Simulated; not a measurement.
# MgTiF6 (R-3): scan of one input key

A script is to give a scan of one input key; the system is MgTiF6 (R-3).

Computed with the Python package of the program. Level of theory: DFT PBEsol, plane waves, PAW.

**1. Starting point**

Symmetry: R-3, No. 148, trigonal system. Conventional cell: a = 5.217 Å, b = 5.217 Å, c = 13.334 Å, α = 90.00°, β = 90.00°, γ = 120.00°. Mg (site symmetry -3) has 6 F at 1.97 Å as nearest neighbours. Ti (site symmetry -3) is surrounded by 6 F at 1.87 Å. Around F (site symmetry 1) lie 1 Ti at 1.87 Å and 1 Mg at 1.97 Å.

No structure file is read: the coordinates are typed or built in the script.

**2. The script**

Contents of mgtif6.py:

```python
"""Editing single keys of the input for MgTiF6."""

import warnings

import dft as az
import pandas as pd

warnings.simplefilter("ignore", az.DeckWarning)

crystal = (
    az.Lattice.of((2.60828, 1.505891, 4.444508), (-2.60828, 1.505891, 4.444508), (0.0, -3.011782, 4.444508))
    .atom("Mg", (0.5, 0.5, 0.5))
    .atom("Ti", (0.0, 0.0, 0.0))
    .atom("F", (0.671618, 0.842456, 0.242244))
    .atom("F", (0.842456, 0.242244, 0.671618))
    .atom("F", (0.757756, 0.328382, 0.157544))
    .atom("F", (0.157544, 0.757756, 0.328382))
    .atom("F", (0.328382, 0.157544, 0.757756))
    .atom("F", (0.242244, 0.671618, 0.842456))
)

base = crystal.calculation()
base = base.functional(az.Functional.PBESOL)
base = base.basis(470).kpoints(4)
base = base.occupations("fixed")
base = base.band_table()
typed = base.input()
rows = []
for value in [2, 5, 10]:
    edited = typed.set(az.key.scf.mixing.ndim, value)
    report = az.Session.from_dict(edited).plan().execute().report
    rows.append((value, report["free_energy_ev"], report["n_iterations"], len(report["eigenvalues_ev"][0]) if "eigenvalues_ev" in report else 0))
print(pd.DataFrame(rows, columns=["history", "F eV", "iterations", "bands listed"]).round(4).to_string(index=False))
```

**3. Running it**

Run with:

```
$ python mgtif6.py
```

Log:

```text
 history       F eV  iterations  bands listed
       2 -9199.7731          12            39
       5 -9199.7731           8            39
      10 -9199.7731           7            39
```

It took 9.5 s on 1 thread of Arm Neoverse V2, shared host; peak memory 0.49 GiB.

**4. Run by run**

One row for each of the 3 runs:

| run | scf.mixing.ndim | energy from run 3 (meV/atom) | gap on the mesh (eV) | SCF cycles | CPU time (s) |
| --- | --- | --- | --- | --- | --- |
| 1 | 2 | 0.00 | 4.84 | 12 | 3.4 |
| 2 | 5 | 0.00 | 4.84 | 8 | 2.5 |
| 3 | 10 | 0.00 | 4.84 | 7 | 2.4 |

**5. What came out**

| quantity | value |
| --- | --- |
| runs compared | 3 |
| last run but one, from the last | -0.00 meV/atom |
| within 5 meV/atom of the last run from | 2 |

What this shows: This key steers the way to self-consistency, not the converged energy. Caveats:
- No spin polarisation was allowed.
- This cell is a computed structure, which may not be the phase found in nature.
